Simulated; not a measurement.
Crystal: CaGa2As2.

```
As Ga Ca
1.0
     1.99467    1.15163    8.33127
    -1.99467    1.15163    8.33127
     0.00000   -2.30325    8.33127
As Ga Ca
2 2 1
Direct
  0.74372 0.74372 0.74372
  0.25628 0.25628 0.25628
  0.54869 0.54869 0.54869
  0.45131 0.45131 0.45131
  0.00000 0.00000 0.00000
```

The cell comes from a database or a generator and needn't be the stable form of this composition.

* Program: an electronic-structure code
* Task: single point
* Functional: PBE
* Potentials or basis: built-in PAW
* Cutoff: 420 eV (not typed: the program's choice for these potentials)
* k mesh: 8 × 8 × 8
* Occupations: fermi-dirac, width 0.05 eV
* Spin: no spin polarisation


The same run follows on a disturbed copy (atoms moved at random, drawn with an rms of 0.05 Å):

```
As Ga Ca
1.0
     1.99467    1.15163    8.33127
    -1.99467    1.15163    8.33127
     0.00000   -2.30325    8.33127
As Ga Ca
2 2 1
Direct
  0.73708 0.74896 0.74879
  0.26543 0.25393 0.24815
  0.55495 0.56330 0.53101
  0.46277 0.43294 0.45270
  0.00029 0.00555 0.99598
```

**Question.** What does the disturbed cell give?

**Answer.** The energy (extrapolated to zero smearing) moves by +14.1 meV/atom; pressure 2.2 GPa; largest force 0.968 eV/Å; band gap on the k mesh 0.12 eV, indirect (least direct gap 0.33 eV).

Forces on the atoms (eV/Å):
```
As   0.549  0.032 -0.532
As  -0.294  0.183  0.369
Ga   0.248 -0.245 -0.561
Ga  -0.527  0.050  0.810
Ca   0.024 -0.020 -0.086
```

Stress tensor (GPa, compression positive):
```
 2.87 -0.58 -0.76
-0.58  2.61  0.30
-0.76  0.30  1.09
```

A k mesh can miss the band edges.

Cost: of two timed runs behind this (PBE single point; inputs of 5 atoms), the shorter took 11 s of wall time and the longer 79 s, on 2 threads of Arm Neoverse V1. Launch command: `dft run input.yaml --threads 2 --pin off --max-ram 5120MiB --backend cpu --events-out ev --progress --plain --runs-dir out`. The hosts were shared with other jobs. The program was a development build.
